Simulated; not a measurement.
## Sb3Au: convergence with k mesh

The system is Sb3Au.

```
Au Sb
1.0
    -3.04000    3.04000    3.04000
     3.04000   -3.04000    3.04000
     3.04000    3.04000   -3.04000
Au Sb
1 3
Direct
  0.00000 0.00000 0.00000
  0.50000 0.50000 0.00000
  0.50000 0.00000 0.50000
  0.00000 0.50000 0.50000
```

```yaml
Program: an electronic-structure code
Task: convergence study
Functional: r2SCAN
Potentials_or_basis: built-in PAW
Cutoff: "500 eV (not typed: the program's choice for these potentials)"
k_mesh: 2 × 2 × 2
Occupations: gaussian, width 0.1 eV
Spin: spin-orbit coupling, no magnetisation
```

These are the settings of the first run; the series varies k mesh, with any setting tied to it.

Hardware: 2 threads of Arm Neoverse V2 (shared host).

Q: The values tried are 2 × 2 × 2, 3 × 3 × 3, 4 × 4 × 4, 5 × 5 × 5, 6 × 6 × 6, 7 × 7 × 7, 9 × 9 × 9, 10 × 10 × 10, loosest first. From which on does the gap on the mesh stay within 0.01 eV of the tightest run that finished?

A: From 4 × 4 × 4 on.

| k mesh | energy less the tightest run, at zero smearing (meV/atom) | pressure (GPa) | gap on the mesh (eV) | SCF cycles | CPU time (s) | peak memory (GiB) |
| --- | --- | --- | --- | --- | --- | --- |
| 2 × 2 × 2 | 261.60 | -5.89 | 0.000 | 9 | 17 | 0.9 |
| 3 × 3 × 3 | -216.17 | -5.39 | 1.355 | 9 | 19 | 0.94 |
| 4 × 4 × 4 | 84.53 | -5.10 | 0.000 | 10 | 32 | 0.99 |
| 5 × 5 × 5 | -15.56 | -4.62 | 0.000 | 10 | 37 | 1 |
| 6 × 6 × 6 | 20.21 | -5.16 | 0.000 | 10 | 53 | 1.1 |
| 7 × 7 × 7 | -12.29 | -4.76 | 0.000 | 10 | 65 | 1.1 |
| 9 × 9 × 9 | 2.82 | -4.92 | 0.000 | 10 | 110 | 1.3 |
| 10 × 10 × 10 | 0.00 | -5.01 | 0.000 | 10 | 140 | 1.4 |

Against the tightest run, the pressure stays within 0.1 GPa from 9 × 9 × 9 on. Not settled before the last step: the energy (to 1 meV/atom). Meshes of other sizes hit other points, so gaps and Fermi surfaces needn't settle smoothly. The tightest run that finished is the yardstick and may itself not be fully converged.

Caveat, for the tightest run too: the PAW data sets come from PBE, with cores solved anew for the run's functional, which leaves a small shift of forces and pressure.
